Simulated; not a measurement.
# AlB5N6: one candidate of a structure search, part 2 of 4

Where does this trial cell of AlB5N6 go when cell and atoms are let free?

DFT PBE, scalar-relativistic, plane waves, PAW. Earlier steps stand in the parts before.

## Step 3: A loose first relaxation

input.yaml reads:

```yaml
crystal:
  lattice:
    - [2.44099146, 0.0, 0.0]
    - [-1.22049573, 2.11396061, 0.0]
    - [0.0, 0.0, 22.46436366]
  atoms:
    - { symbol: Al, position: [0.66666667, 0.33333333, 0.5] }
    - { symbol: B, position: [0.33333333, 0.66666667, 0.0] }
    - { symbol: B, position: [0.33333333, 0.66666667, 0.33333333] }
    - { symbol: B, position: [0.33333333, 0.66666667, 0.66666667] }
    - { symbol: B, position: [0.66666667, 0.33333333, 0.16666667] }
    - { symbol: B, position: [0.66666667, 0.33333333, 0.83333333] }
    - { symbol: "N", position: [0.33333333, 0.66666667, 0.16666667] }
    - { symbol: "N", position: [0.33333333, 0.66666667, 0.5] }
    - { symbol: "N", position: [0.33333333, 0.66666667, 0.83333333] }
    - { symbol: "N", position: [0.66666667, 0.33333333, 0.0] }
    - { symbol: "N", position: [0.66666667, 0.33333333, 0.33333333] }
    - { symbol: "N", position: [0.66666667, 0.33333333, 0.66666667] }
basis:
  ecutwfc: 420
kpoints:
  mp_grid: { grid: [12, 12, 1] }
hamiltonian:
  xc: pbe
scf:
  occupations: { method: gaussian, width: 0.1 }
  lower_state_search: "off"
output:
  forces: true
  stress: true
  eigenvalues: true
relax:
  adjacent_minimum: "off"
  f_tol: 0.04
  max_steps: 70
  cell: { stress_tol: 0.4 }
```

On the command line:

```console
> dft run input.yaml --threads 1 --pin off --max-ram 2560MiB --backend cpu --events-out ev --progress --plain --runs-dir out
```

What it wrote:

```text
Warning: RAYON_NUM_THREADS=1 ignored (pool sized by the plan → 1); use --threads N
Engine: dft, x86_64-unknown-linux-gnu
Pseudopotentials: kind: paw
Pseudopotential: Al, paw, valence charge 3, recommended cutoff 420 eV (normal), Al.paw
Pseudopotential: B, paw, valence charge 3, recommended cutoff 420 eV (normal), B.paw
Pseudopotential: N, paw, valence charge 5, recommended cutoff 420 eV (normal), N.paw
Functional definition: PBE
  parameter kappa = 0.804
  parameter beta = 0.06672455060314922
  exchange = pbe_x(kappa = kappa, mu = beta*pi^2/3)
  correlation = pbe_c(beta = beta)
Crystal: 12 atoms, lattice volume = 115.920 Å³
Basis set: ecut = 420 eV, 2181 PW (Γ), exchange–correlation on 36×36×320 points (8 copies of the dense FFT grid, shifted against one another)
Bands: 36, of which v1, the nominal top of the filled ones, is band 24 counted from 1 (23 counted from 0)
Symmetry: 12 space group operations
Space group: P-6m2 (ITA 187), of the structure as read, at distance tolerance 4.9e-5 Å
k-points: 19 of 144 (time reversal used)
Non-local potential: Al, projectors of the file, l = 0: 2, l = 1: 2, l = 2: 1
Non-local potential: B, projectors of the file, l = 0: 2, l = 1: 2, l = 2: 1
Non-local potential: N, projectors of the file, l = 0: 2, l = 1: 2, l = 2: 1
PAW form: soft (Blöchl's): semilocal exchange-correlation on the pseudo side does not see the compensation charge
PAW one-centre angular grid: Al, 110 points (default); XC on 64 Gauss nodes
PAW one-centre angular grid: B, 110 points (default); XC on 64 Gauss nodes
PAW one-centre angular grid: N, 110 points (default); XC on 64 Gauss nodes
Initial density: superposition of atomic densities (neutral atoms: chi_scale 0, normalization atom), corrected by the library's trained network
Initial wavefunctions: pseudopotential atomic-orbital guess
Functional: x = pbe(κ = 0.804, μ = 0.2195149727645171), c = pbe(β = 0.06672455060314922)
SCF iter   1: F=—  HF=-3624.515346 eV  |F-HF|=—  |Δ(HF+E_count)|=         —  Δρ=5.70e-3  dr2=1.04e-1  ethr=1.77e-3  ⟨swp⟩=9.2  Hψ=4028  notcnv=0  defer=20
preconditioner: auto → none  [insulator: Δε(μ)=3.396 eV  Ē_g=15.831 eV  σ=0.100 eV  W_gap=1.00  n_scr=16 (ndim 8)  ℏωp=23.9 eV  f_vac=0.122  D(μ)=0.00/eV (n_scr^D=0)  ε∞_Penn≈3.3]
SCF iter   2: F=—  HF=-3624.474881 eV  |F-HF|=—  |Δ(HF+E_count)|=   4.05e-2  Δρ=3.37e-3  dr2=2.30e-2  ethr=2.17e-4  ⟨swp⟩=2.5  Hψ=1198  notcnv=0  defer=107
SCF iter   3: F=—  HF=-3624.469591 eV  |F-HF|=—  |Δ(HF+E_count)|=   5.29e-3  Δρ=1.29e-3  dr2=4.84e-3  ethr=4.79e-5  ⟨swp⟩=2.0  Hψ=1135  notcnv=0  defer=107
SCF iter   4: F=—  HF=-3624.468482 eV  |F-HF|=—  |Δ(HF+E_count)|=   1.11e-3  Δρ=4.71e-4  dr2=1.63e-4  ethr=1.01e-5  ⟨swp⟩=2.0  Hψ=868  notcnv=0  defer=107
SCF iter   5: F=—  HF=-3624.468541 eV  |F-HF|=—  |Δ(HF+E_count)|=   5.85e-5  Δρ=2.15e-4  dr2=4.98e-5  ethr=3.39e-7  ⟨swp⟩=2.0  Hψ=1251  notcnv=0  defer=107
SCF iter   6: F=—  HF=-3624.468597 eV  |F-HF|=—  |Δ(HF+E_count)|=   5.63e-5  Δρ=2.51e-5  dr2=7.35e-7  ethr=1.04e-7  ⟨swp⟩=2.0  Hψ=963  notcnv=0  defer=107
SCF iter   7: F=—  HF=-3624.468597 eV  |F-HF|=—  |Δ(HF+E_count)|=   4.40e-7  Δρ=1.15e-5  dr2=2.32e-7  ethr=2.08e-10  ⟨swp⟩=19.8  Hψ=4722  notcnv=0
SCF iter   8: F=-3624.468597 eV  HF=-3624.468597 eV  |F-HF|=1.86e-8  |Δ(HF+E_count)|=   3.46e-8  Δρ=3.94e-6  dr2=8.39e-9  ethr=2.08e-10  ⟨swp⟩=7.1  Hψ=2317  notcnv=0
SCF 1 converged in 8 iterations: F = -3624.468597 eV  dr2 = 8.39e-9
relax step   1: F+E_penalty+E_count = -3624.46859726 eV  Δ(F+E_penalty+E_count) = +0.000e0 eV  max|allowed force component| = 1.936e-2 eV/Å  Δτ_max = 0.0000 Å  P = +64.095 GPa  Ω = 115.920 Å³  (8 SCF iters, dr2 threshold 1.00e-7 eV, accepted)
Crystal: 12 atoms, lattice volume = 128.480 Å³
Basis set: ecut = 420 eV, 2579 PW (Γ), exchange–correlation on 36×36×320 points (8 copies of the dense FFT grid, shifted against one another)
Initial density: handed on by an earlier stage of this run
Initial wavefunctions: those handed on with the density
SCF iter   1: F=—  HF=-3629.351970 eV  |F-HF|=—  |Δ(HF+E_count)|=         —  Δρ=3.76e-2  dr2=2.07e0  ethr=3.10e-3  ⟨swp⟩=7.9  Hψ=3260  notcnv=0  defer=13
preconditioner: auto → none  [insulator: Δε(μ)=0.966 eV  Ē_g=14.441 eV  σ=0.100 eV  W_gap=1.00  n_scr=16 (ndim 8)  ℏωp=22.7 eV  f_vac=0.177  D(μ)=0.00/eV (n_scr^D=0)  ε∞_Penn≈3.5]
SCF iter   2: F=—  HF=-3628.692756 eV  |F-HF|=—  |Δ(HF+E_count)|=   6.59e-1  Δρ=1.52e-2  dr2=2.03e-1  ethr=3.10e-3  ⟨swp⟩=2.5  Hψ=1362  notcnv=0  defer=118
SCF iter   3: F=—  HF=-3628.627695 eV  |F-HF|=—  |Δ(HF+E_count)|=   6.51e-2  Δρ=4.29e-3  dr2=1.63e-2  ethr=4.24e-4  ⟨swp⟩=2.0  Hψ=1317  notcnv=0  defer=118
SCF iter   4: F=—  HF=-3628.623211 eV  |F-HF|=—  |Δ(HF+E_count)|=   4.48e-3  Δρ=1.37e-3  dr2=1.51e-3  ethr=3.40e-5  ⟨swp⟩=2.7  Hψ=1224  notcnv=0  defer=118
SCF iter   5: F=—  HF=-3628.622979 eV  |F-HF|=—  |Δ(HF+E_count)|=   2.32e-4  Δρ=3.85e-4  dr2=1.66e-4  ethr=3.14e-6  ⟨swp⟩=2.0  Hψ=927  notcnv=0  defer=118
SCF iter   6: F=—  HF=-3628.623058 eV  |F-HF|=—  |Δ(HF+E_count)|=   7.97e-5  Δρ=7.28e-5  dr2=9.48e-6  ethr=3.46e-7  ⟨swp⟩=2.2  Hψ=945  notcnv=0  defer=118
SCF iter   7: F=-3628.623058 eV  HF=-3628.623057 eV  |F-HF|=2.55e-7  |Δ(HF+E_count)|=   1.16e-6  Δρ=2.66e-5  dr2=5.43e-7  ethr=2.50e-9  ⟨swp⟩=17.4  Hψ=4324  notcnv=0
SCF 2 converged in 7 iterations: F = -3628.623058 eV  dr2 = 5.43e-7
relax step   2: F+E_penalty+E_count = -3628.62305751 eV  Δ(F+E_penalty+E_count) = -4.154e0 eV  max|allowed force component| = 7.206e-3 eV/Å  Δτ_max = 0.0507 Å  P = +23.716 GPa  Ω = 128.480 Å³  energy of the carried Pulay correction = -3.710e-2 eV  (7 SCF iters, dr2 threshold 1.20e-6 eV, accepted)
Crystal: 12 atoms, lattice volume = 133.803 Å³
Basis set: ecut = 420 eV, 2673 PW (Γ), exchange–correlation on 36×36×320 points (8 copies of the dense FFT grid, shifted against one another)
iter 1 solved again at ethr=1.07e-3 eV; its pass at ethr=3.10e-3 eV (dr2=5.15e-1 eV) is discarded
SCF iter   1: F=—  HF=-3629.735601 eV  |F-HF|=—  |Δ(HF+E_count)|=         —  Δρ=1.94e-2  dr2=5.06e-1  ethr=1.07e-3  ⟨swp⟩=2.1  Hψ=3835  notcnv=0
preconditioner: auto → none  [insulator: Δε(μ)=2.471 eV  Ē_g=14.136 eV  σ=0.100 eV  W_gap=1.00  n_scr=16 (ndim 8)  ℏωp=22.2 eV  f_vac=0.115  D(μ)=0.00/eV (n_scr^D=0)  ε∞_Penn≈3.5]
SCF iter   2: F=—  HF=-3629.581687 eV  |F-HF|=—  |Δ(HF+E_count)|=   1.54e-1  Δρ=7.77e-3  dr2=6.14e-2  ethr=1.05e-3  ⟨swp⟩=3.7  Hψ=1626  notcnv=0  defer=11
SCF iter   3: F=—  HF=-3629.564062 eV  |F-HF|=—  |Δ(HF+E_count)|=   1.76e-2  Δρ=2.80e-3  dr2=5.90e-3  ethr=1.28e-4  ⟨swp⟩=2.0  Hψ=1159  notcnv=0  defer=25
SCF iter   4: F=—  HF=-3629.563194 eV  |F-HF|=—  |Δ(HF+E_count)|=   8.68e-4  Δρ=9.59e-4  dr2=1.10e-3  ethr=1.23e-5  ⟨swp⟩=2.3  Hψ=969  notcnv=0  defer=30
SCF iter   5: F=—  HF=-3629.563191 eV  |F-HF|=—  |Δ(HF+E_count)|=   2.53e-6  Δρ=2.83e-4  dr2=4.66e-5  ethr=2.30e-6  ⟨swp⟩=2.0  Hψ=922  notcnv=0  defer=30
SCF iter   6: F=—  HF=-3629.563214 eV  |F-HF|=—  |Δ(HF+E_count)|=   2.21e-5  Δρ=6.30e-5  dr2=6.15e-6  ethr=9.70e-8  ⟨swp⟩=2.7  Hψ=1255  notcnv=0  defer=37
SCF iter   7: F=-3629.563213 eV  HF=-3629.563213 eV  |F-HF|=1.43e-7  |Δ(HF+E_count)|=   4.07e-7  Δρ=1.77e-5  dr2=2.60e-7  ethr=2.50e-9  ⟨swp⟩=14.4  Hψ=3865  notcnv=0
SCF 3 converged in 7 iterations: F = -3629.563213 eV  dr2 = 2.60e-7
relax step   3: F+E_penalty+E_count = -3629.56321329 eV  Δ(F+E_penalty+E_count) = -9.402e-1 eV  max|allowed force component| = 1.195e-2 eV/Å  Δτ_max = 0.0513 Å  P = +5.080 GPa  Ω = 133.803 Å³  energy of the carried Pulay correction = -5.011e-2 eV  (7 SCF iters, dr2 threshold 1.20e-6 eV, accepted)
[... 11 lines left out ...]
relax step   4: F+E_penalty+E_count = -3629.62427946 eV  Δ(F+E_penalty+E_count) = -6.107e-2 eV  max|allowed force component| = 1.340e-2 eV/Å  Δτ_max = 0.0484 Å  P = +0.590 GPa  Ω = 133.688 Å³  energy of the carried Pulay correction = -4.860e-2 eV  (6 SCF iters, dr2 threshold 1.20e-6 eV, accepted)
[... 11 lines left out ...]
relax step   5: F+E_penalty+E_count = -3629.62691032 eV  Δ(F+E_penalty+E_count) = -2.631e-3 eV  max|allowed force component| = 3.743e-2 eV/Å  Δτ_max = 0.0219 Å  P = -0.013 GPa  Ω = 133.302 Å³  energy of the carried Pulay correction = -4.722e-2 eV  (6 SCF iters, dr2 threshold 1.20e-6 eV, accepted)
[... 12 lines left out ...]
relax step   6: F+E_penalty+E_count = -3629.76816136 eV  Δ(F+E_penalty+E_count) = -1.413e-1 eV  max|allowed force component| = 3.778e-2 eV/Å  Δτ_max = 0.0000 Å  P = +1.373 GPa  Ω = 133.302 Å³  stress off target by 1.84e0 GPa  SCF on the basis re-selected at this cell (its energy is not comparable with the rows above)  (7 SCF iters)
[... 12 lines left out ...]
relax step   7: F+E_penalty+E_count = -3629.76719998 eV  Δ(F+E_penalty+E_count) = +9.614e-4 eV  max|allowed force component| = 1.120e-1 eV/Å  Δτ_max = 0.0291 Å  P = +0.169 GPa  Ω = 135.462 Å³  energy of the carried Pulay correction = -7.174e-3 eV  (6 SCF iters, dr2 threshold 1.20e-6 eV, accepted)
[... 11 lines left out ...]
relax step   8: F+E_penalty+E_count = -3629.75916066 eV  Δ(F+E_penalty+E_count) = +8.039e-3 eV  max|allowed force component| = 5.843e-2 eV/Å  Δτ_max = 0.0173 Å  P = -0.234 GPa  Ω = 138.329 Å³  energy of the carried Pulay correction = -1.812e-2 eV  (6 SCF iters, dr2 threshold 7.84e-7 eV, accepted)
[... 10 lines left out ...]
relax step   9: F+E_penalty+E_count = -3629.76033353 eV  Δ(F+E_penalty+E_count) = -1.173e-3 eV  max|allowed force component| = 8.251e-4 eV/Å  Δτ_max = 0.0052 Å  P = +0.006 GPa  Ω = 138.136 Å³  energy of the carried Pulay correction = -1.735e-2 eV  (5 SCF iters, dr2 threshold 2.13e-7 eV, accepted)
Basis set: ecut = 420 eV, 2745 PW (Γ), exchange–correlation on 36×36×320 points (8 copies of the dense FFT grid, shifted against one another)
iter 1 solved again at ethr=9.83e-8 eV; its pass at ethr=3.10e-3 eV (dr2=4.72e-5 eV) is discarded
SCF iter   1: F=—  HF=-3629.780220 eV  |F-HF|=—  |Δ(HF+E_count)|=         —  Δρ=2.67e-4  dr2=1.41e-5  ethr=9.83e-8  ⟨swp⟩=3.0  Hψ=5597  notcnv=0
preconditioner: auto → none  [insulator: Δε(μ)=3.436 eV  Ē_g=14.072 eV  σ=0.100 eV  W_gap=1.00  n_scr=16 (ndim 8)  ℏωp=21.9 eV  f_vac=0.115  D(μ)=0.00/eV (n_scr^D=0)  ε∞_Penn≈3.4]
SCF iter   2: F=—  HF=-3629.780477 eV  |F-HF|=—  |Δ(HF+E_count)|=   2.57e-4  Δρ=1.31e-4  dr2=3.87e-6  ethr=2.93e-8  ⟨swp⟩=2.0  Hψ=1140  notcnv=0
SCF iter   3: F=—  HF=-3629.780502 eV  |F-HF|=—  |Δ(HF+E_count)|=   2.52e-5  Δρ=5.38e-5  dr2=9.36e-7  ethr=8.06e-9  ⟨swp⟩=2.0  Hψ=1069  notcnv=0
SCF iter   4: F=—  HF=-3629.780506 eV  |F-HF|=—  |Δ(HF+E_count)|=   4.03e-6  Δρ=5.86e-6  dr2=1.69e-8  ethr=1.95e-9  ⟨swp⟩=2.0  Hψ=1123  notcnv=0
SCF iter   5: F=-3629.780506 eV  HF=-3629.780506 eV  |F-HF|=2.31e-9  |Δ(HF+E_count)|=   3.85e-8  Δρ=2.36e-6  dr2=5.87e-9  ethr=1.60e-11  ⟨swp⟩=15.4  Hψ=3083  notcnv=0
SCF 10 converged in 5 iterations: F = -3629.780506 eV  dr2 = 5.87e-9
relax step  10: F+E_penalty+E_count = -3629.78050637 eV  Δ(F+E_penalty+E_count) = -2.017e-2 eV  max|allowed force component| = 1.175e-3 eV/Å  Δτ_max = 0.0000 Å  P = +0.063 GPa  Ω = 138.136 Å³  stress off target by 2.31e-1 GPa  SCF on the basis re-selected at this cell (its energy is not comparable with the rows above)  (5 SCF iters)
basis re-selected at this cell: Δ(F+E_penalty+E_count) = -2.017e-2 eV, ΔP = +0.057 GPa vs the last step (what re-selecting the basis moved, of the pressure what is left beyond the Pulay correction that the steps carried, after the strain that the cell walked since its last selection, with what the two solves' SCF thresholds leave and, on support functions, any second-order correction that the steps lacked; it is no measure of the basis error at this ecutwfc). The dense FFT grid was sized anew with the basis: this SCF ran on 18×18×160 points, the steps before it on 18×18×150, so part of this shift can come from that change (see relax.cell in the input reference). This SCF's stress stands 2.31e-1 GPa from its target on what of the cell is left free (relax.cell.stress_tol is 4.00e-1 GPa) and its largest allowed force component is 1.17e-3 eV/Å (relax.f_tol is 4.00e-2 eV/Å): within both
SCF converged after 5 iterations
Free energy (F): -3629.780506 eV
Harris-Foulkes:  -3629.780506 eV  (|F-HF|=2.31e-9)
Internal energy: -3629.780506 eV  (E = F + TS)
E sigma→0 (E₀):  -3629.780506 eV
Fermi energy:    5.328578 eV
--- Per-component energies (eV) ---
  E_band       = -165.931386
  E_kinetic    = 1054.706313
  E_local      = -2413.820299  (includes V_loc(G=0)·N_el)
  E_nonlocal   = 345.455839
  E_hartree    = 827.862320
  E_xc         = -556.465620
  E_vxc        = -671.107551  (∫ρ·V_xc dr)
  E_paw        = -1629.172140  (= ΣΔE_a)
  E_vpaw       = -136.891716  (= ΣTr[D̂ρ^β])
  E_aug_tail   = 0.000617  (compensation charges beyond the density's cutoff)
  E_ewald      = -1258.347535
  E_smearing   = -0.000000  (= −TS)
  E_closure    = -0.000000  (closes the sum)
  Σ components = -3629.780506   (vs F -3629.780506, Δ=0.00e0)
--- Forces (eV/Å), atoms counted from 1 ---
  atom   1  Al     0.00000000     0.00000000     0.00000000
  atom   2  B     -0.00000000    -0.00000000    -0.00000000
  atom   3  B     -0.00000000    -0.00000000    -0.00007226
  atom   4  B     -0.00000000    -0.00000000     0.00007226
  atom   5  B      0.00000000     0.00000000    -0.00035991
  atom   6  B      0.00000000     0.00000000     0.00035991
  atom   7  N     -0.00000000    -0.00000000     0.00079186
  atom   8  N      0.00000000     0.00000000    -0.00000000
  atom   9  N     -0.00000000    -0.00000000    -0.00079186
  atom  10  N      0.00000000     0.00000000    -0.00000000
  atom  11  N      0.00000000     0.00000000     0.00117478
  atom  12  N      0.00000000     0.00000000    -0.00117478
  max |Σ_I F_I| component: 2.87e-16 eV/Å
--- Stress (GPa, compression-positive) ---
       -0.020509      -0.000000      -0.000000
       -0.000000      -0.020509      -0.000000
       -0.000000      -0.000000       0.231340
  P = ⅓ Tr σ = 0.0634 GPa (0.634 kbar)
--- Band table (eV; the first three rows and the last of 19) ---
  k-point 0: bands = ["-13.9085", "-13.8986", "-13.8796", "-13.8540", "-13.8334", "-11.4507", "-2.0533", "-1.8694", "-1.7547", "-1.3872", "-1.2001", "0.3810", "1.3298", "1.3298", "1.3299", "1.3299", "1.3410", "1.3410", "1.3446", "1.3446", "1.3476", "1.3476", "3.6112", "3.6112", "7.2360", "7.9843", "8.1622", "9.7734", "9.9353", "11.3973", "11.8658", "12.7642", "12.8567", "13.0836", "13.0836", "13.0856"]
  k-point 1: bands = ["-13.7908", "-13.7812", "-13.7624", "-13.7372", "-13.7169", "-11.3209", "-1.8931", "-1.7116", "-1.5983", "-1.2354", "-1.0500", "0.4977", "0.8023", "0.8148", "0.8156", "0.8181", "0.8203", "1.1134", "1.1134", "1.1243", "1.1282", "1.1317", "3.2162", "3.5692", "7.4858", "8.2149", "8.3880", "9.9330", "10.1048", "11.3779", "12.0545", "12.6424", "12.7129", "12.9523", "12.9664", "13.2098"]
  k-point 2: bands = ["-13.4451", "-13.4364", "-13.4184", "-13.3945", "-13.3751", "-10.9446", "-1.4201", "-1.2479", "-1.1404", "-0.7956", "-0.6250", "-0.5017", "-0.4944", "-0.4862", "-0.4788", "-0.4770", "0.5824", "0.5825", "0.5931", "0.5977", "0.6018", "0.8993", "2.2176", "3.4575", "8.1178", "8.7823", "8.9349", "10.2157", "10.3792", "11.1891", "12.0035", "12.1787", "12.2574", "12.3773", "12.5781", "12.8051"]
  k-point 18: bands = ["-10.8256", "-10.8256", "-10.8097", "-10.8096", "-10.8096", "-8.4371", "-4.1948", "-4.1907", "-4.1776", "-4.1610", "-4.1475", "-4.1270", "-4.1251", "-4.1117", "-4.1114", "-4.1112", "-0.6417", "0.4715", "2.7892", "2.8097", "2.8243", "2.8280", "2.8308", "3.4169", "7.0516", "7.0844", "7.0908", "7.1087", "7.1433", "12.1781", "12.5506", "13.7725", "13.8980", "14.5082", "14.5482", "14.7107"]
--- Relaxed structure (8 steps of the walk, 8 accepted, 2 SCFs on fresh bases) ---
  F+E_penalty+E_count = -3629.78050637 eV   max|allowed force component| = 1.175e-3 eV/Å   (the final SCF, on the basis selected at the relaxed cell)
  cell:  # Å, volume = 138.1359 Å³
    - [2.648650632681387, 1.2073891296616142e-33, -4.389949870167301e-18]
    - [-1.3243253163406934, 2.293798733651807, 2.19497493508365e-18]
    - [-4.0400563484201254e-17, -8.28168979740369e-33, 22.73665868731374]
  atoms:
    - { symbol: Al, position: [0.6666666666666667, 0.3333333333333334, 0.5] }
    - { symbol: B, position: [0.33333333333333337, 0.6666666666666667, 1.4157206590663524e-19] }
    - { symbol: B, position: [0.33333333333333337, 0.6666666666666667, 0.3425696036543627] }
    - { symbol: B, position: [0.33333333333333337, 0.6666666666666667, 0.6574303963456374] }
    - { symbol: B, position: [0.6666666666666667, 0.3333333333333334, 0.17104203835948048] }
    - { symbol: B, position: [0.6666666666666667, 0.3333333333333334, 0.8289579616405195] }
    - { symbol: N, position: [0.33333333333333337, 0.6666666666666667, 0.1710405826997158] }
    - { symbol: N, position: [0.33333333333333337, 0.6666666666666667, 0.5] }
    - { symbol: N, position: [0.33333333333333337, 0.6666666666666667, 0.8289594173002842] }
    - { symbol: N, position: [0.6666666666666667, 0.3333333333333334, 1.415720659066353e-19] }
    - { symbol: N, position: [0.6666666666666667, 0.3333333333333334, 0.34245467954464126] }
    - { symbol: N, position: [0.6666666666666667, 0.3333333333333334, 0.6575453204553587] }
```

Wall time 2.7 min (1 thread of Intel Xeon at 2.50GHz (Skylake/Cascade Lake), shared host); peak memory 0.41 GiB.

Step by step:

```csv
step,E - E(step 1) (eV/cell),largest force component (eV/Å),pressure (GPa),volume (Å³)
1,0.0000,0.0194,64.09,115.92
2,-4.1545,0.0072,23.72,128.48
3,-5.0946,0.0120,5.08,133.80
4,-5.1557,0.0134,0.59,133.69
5,-5.1583,0.0374,-0.01,133.30
6,-5.2996,0.0378,1.37,133.30
7,-5.2986,0.1120,0.17,135.46
8,-5.2906,0.0584,-0.23,138.33
9,-5.2917,0.0008,0.01,138.14
10,-5.3119,0.0012,0.06,138.14
```

Step 1 is the start. Steps 6, 10 each repeat the geometry before them on a plane-wave basis chosen anew, so the energy can jump there without any move. The walk judges its steps with a correction for the finite basis (Pulay term) that this column leaves out, so accepted steps can climb here and lower ones be refused.

|  | before | after | change |
| --- | --- | --- | --- |
| a (Å) | 2.441 | 2.649 | +8.5 % |
| b (Å) | 2.441 | 2.649 | +8.5 % |
| c (Å) | 22.464 | 22.737 | +1.2 % |
| volume (Å³/atom) | 9.66 | 11.51 | +19.2 % |
| shortest distance (Å) | 1.409 | 1.529 | +8.5 % |
| space group (0.01 Å) | P-6m2 | P-6m2 | same |

The end holds layers, chains or molecules that no bond joins, and this functional has no dispersion term, so the space between them comes out too large.

The run keeps the 12 symmetry operations of the start, so it could not have lowered the symmetry.

[end of part 2 of 4]
